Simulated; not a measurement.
# Hg(OH)2 (HgH₂O₂): single points with varied inputs

How do the results and run time of Hg(OH)2 (HgH₂O₂) respond when the settings are drawn wide?

Method: the settings change from run to run; program: unnamed code, Gaussian basis.

### Step 1. The geometry

The geometry comes from an earlier relaxation with r2SCAN-D4 in a triple-zeta def2 set; it is a stationary point. Hg takes a core potential in def2 sets; no spin-orbit term is included.

5 atoms, charge 0, spin multiplicity 1.

Atoms are counted from 1 here; the program's logs count them from 0.

Bond lengths: Hg1–O2 1.967 Å, Hg1–O4 1.967 Å, O2–H3 0.966 Å, O4–H5 0.966 Å. Angles: O2–Hg1–O4 174.8°, Hg1–O2–H3 108.0°, Hg1–O4–H5 108.0°.

Coordinates:

```csv
atom,x (Å),y (Å),z (Å)
Hg1,-0.17989,-0.08654,0.00188
O2,-0.34393,0.09154,1.95355
H3,-0.00873,0.96209,2.20319
O4,-0.17633,-0.34210,-1.94807
H5,0.70888,-0.62500,-2.21055
```

### Step 2. r2SCANh/def2-mTZVPP

This run has charge -1, multiplicity 2, D3(BJ) dispersion.

in.yaml reads:

```yaml
crystal:
  periodic: [false, false, false]
  atoms:
    - {symbol: Hg, position_ang: [-0.179888, -0.086538, 0.001882]}
    - {symbol: O, position_ang: [-0.343931, 0.091536, 1.953553]}
    - {symbol: H, position_ang: [-0.008725, 0.962092, 2.203192]}
    - {symbol: O, position_ang: [-0.176327, -0.342103, -1.948072]}
    - {symbol: H, position_ang: [0.708880, -0.624997, -2.210554]}
basis:
  gaussian: {orbitals: def2-mTZVPP}
total_charge: -1
magnetization: {spin_polarized: true, initial_magnetization: 1}
hamiltonian: {xc: {name: r2SCANh}, dispersion: d3bj}
scf: {omitted_lower_state_checks: [starts]}
output: {forces: true}
```

Command:

```
$ dft run in.yaml --threads 4 --pin off --events-out ev --progress --plain --max-ram 3916MiB
```

The log of the run, shortened:

```text
Warning: the engine holds no damping parameters fitted to this dispersion correction and functional, so the run takes those fitted to r2scanh beside the three-body term, which d3bj leaves out (hamiltonian.dispersion, under Limitations)
Functional definition: r2SCANh
  name "r2SCANh"
  cite "Bursch, Neugebauer, Ehlert & Grimme, J. Chem. Phys. 156, 134105 (2022) doi:10.1063/5.0086040"
  cite "Furness, Kaplan, Ning, Perdew & Sun, J. Phys. Chem. Lett. 11, 8208 (2020) doi:10.1021/acs.jpclett.0c02405"
  cite "Furness, Kaplan, Ning, Perdew & Sun, J. Phys. Chem. Lett. 11, 9248 (2020) doi:10.1021/acs.jpclett.0c03077"
  parent r2scan
[...]
780 factors; their error is unknown
[...]
mean field -8302.71066937 eV, -305.1189893198 hartree, gradient 1.8e-5 eV, S^2 0.754757; 0 other end points of the search recorded, 0 dependent functions left out
[...]
reference -8302.71069776 eV, -305.1189903631 hartree; 20, 19 occupied and 74, 75 virtual orbitals, 780 factors
Total energy: -8302.72815898 eV, -305.1196320514 hartree
Atom 0 at    -0.179888    -0.086538     0.001882 Å, force     1.138739     0.549088    -0.012068 eV/Å
Atom 1 at    -0.343931     0.091536     1.953553 Å, force    -0.764901     0.037740     3.149192 eV/Å
Atom 2 at    -0.008725     0.962092     2.203192 Å, force     0.085017    -0.017165    -0.149240 eV/Å
Atom 3 at    -0.176327    -0.342103    -1.948072 Å, force    -0.501759    -0.647872    -3.135403 eV/Å
Atom 4 at     0.708880    -0.624997    -2.210554 Å, force     0.042904     0.078209     0.147519 eV/Å
Dipole moment:    -0.248740    -0.120090     0.002608 e Å
Checks for a lower state left out: starts
```

Wall time 2.5 s (4 threads of Arm Neoverse V2, shared host).

Largest force 3.241 eV/Å, ⟨S²⟩ 0.755.

### Step 3. r2SCAN0/def2-SVPD

Set apart from the defaults: unrestricted orbitals, coordinates scaled by 1.05, D3(BJ) dispersion.

in.yaml reads:

```yaml
crystal:
  periodic: [false, false, false]
  atoms:
    - {symbol: Hg, position_ang: [-0.188882, -0.090865, 0.001976]}
    - {symbol: O, position_ang: [-0.361127, 0.096113, 2.051230]}
    - {symbol: H, position_ang: [-0.009161, 1.010196, 2.313352]}
    - {symbol: O, position_ang: [-0.185143, -0.359208, -2.045476]}
    - {symbol: H, position_ang: [0.744324, -0.656246, -2.321082]}
basis:
  gaussian: {orbitals: def2-SVPD}
magnetization: {spin_polarized: true, initial_magnetization: 0}
hamiltonian: {xc: {name: r2SCAN0}, dispersion: d3bj}
```

The command is unchanged.

The log of the run, shortened:

```text
Warning: the engine holds no damping parameters fitted to this dispersion correction and functional, so the run takes those fitted to r2scan0 beside the three-body term, which d3bj leaves out (hamiltonian.dispersion, under Limitations)
Functional definition: r2SCAN0
  name "r2SCAN0"
  cite "Bursch, Neugebauer, Ehlert & Grimme, J. Chem. Phys. 156, 134105 (2022) doi:10.1063/5.0086040"
  cite "Furness, Kaplan, Ning, Perdew & Sun, J. Phys. Chem. Lett. 11, 8208 (2020) doi:10.1021/acs.jpclett.0c02405"
  cite "Furness, Kaplan, Ning, Perdew & Sun, J. Phys. Chem. Lett. 11, 9248 (2020) doi:10.1021/acs.jpclett.0c03077"
  parent r2scan
[...]
862 factors; their error is unknown
[...]
mean field -8296.82128290 eV, -304.9025583591 hartree, gradient 4.4e-5 eV, S^2 0.000000; 0 other end points of the search recorded, 0 dependent functions left out
reference -8296.82129728 eV, -304.9025588877 hartree; 19, 19 occupied and 78, 78 virtual orbitals, 862 factors
Total energy: -8296.84045552 eV, -304.9032629401 hartree
```

Wall time 1.9 s (4 threads of Arm Neoverse V2, shared host).

⟨S²⟩ 0.000.

### Step 4. SVWN5/def2-SVP

Options: atoms shaken by 0.08 Å, a grid of angular degree 11, high accuracy, the search for lower states set to light.

in.yaml reads:

```yaml
crystal:
  periodic: [false, false, false]
  atoms:
    - {symbol: Hg, position_ang: [-0.114375, -0.020484, -0.137910]}
    - {symbol: O, position_ang: [-0.399446, 0.156179, 1.843348]}
    - {symbol: H, position_ang: [-0.009395, 0.997461, 2.185373]}
    - {symbol: O, position_ang: [-0.121278, -0.324794, -1.907804]}
    - {symbol: H, position_ang: [0.645532, -0.516982, -2.198358]}
basis:
  gaussian: {orbitals: def2-SVP, final_grid: {core_spheres: 5, valence_spheres: 4, degree: 11}}
hamiltonian: {xc: {name: SVWN5}}
accuracy: high
scf: {lower_state_search: light}
```

Launched as before.

The log of the run:

```text
Functional definition: SVWN5
  name "SVWN5"
  cite "Dirac, Proc. Camb. Phil. Soc. 26, 376 (1930) doi:10.1017/S0305004100016108"
  cite "Slater, Phys. Rev. 81, 385 (1951) doi:10.1103/PhysRev.81.385"
  cite "Vosko, Wilk & Nusair, Can. J. Phys. 58, 1200 (1980) doi:10.1139/p80-159"
  exchange = slater_x
  correlation = vwn5_c
1490 factors; integrals over basis functions are off by at most 9.5e-8 eV
mean field evaluation 1: about -8249.1277 eV, gradient 8.8e1 eV
mean field evaluation 2: about -8140.4352 eV, gradient 2.1e2 eV
mean field evaluation 4: about -8260.3349 eV, gradient 3.9e1 eV
mean field evaluation 8: about -8263.0743 eV, gradient 2.3e-1 eV
mean field evaluation 16: about -8263.0272 eV, gradient 3.0e-4 eV
mean field -8263.02722174 eV, -303.6606495181 hartree, gradient 7.1e-8 eV, S^2 0.000000; 0 other end points of the search recorded, 0 dependent functions left out
reference -8263.02722438 eV, -303.6606496151 hartree; 19, 19 occupied and 51, 51 virtual orbitals, 1490 factors
Total energy: -8263.02722438 eV, -303.6606496151 hartree
```

Wall time 0.45 s (4 threads of Arm Neoverse V2, shared host).

### Step 5. The runs in one table

```
              level  charge  multiplicity  geometry  functions  energy (eV)    time
r2SCANh/def2-mTZVPP      -1             2   relaxed         94    -8302.728   2.5 s
  r2SCAN0/def2-SVPD       0             1    scaled         97    -8296.840   1.9 s
     SVWN5/def2-SVP       0             1    shaken         70    -8263.027  0.45 s
```

### Step 6. Results

| quantity | value |
| --- | --- |
| runs | 3 |
| quickest | SVWN5/def2-SVP, 0.45 s |
| slowest | r2SCANh/def2-mTZVPP, 2.5 s |

The runs differ in state or geometry as well as level, so their energies can't be set against each other. Run time spans a factor of 5, from SVWN5/def2-SVP to r2SCANh/def2-mTZVPP. The jobs differ in tasks and options as well as level.
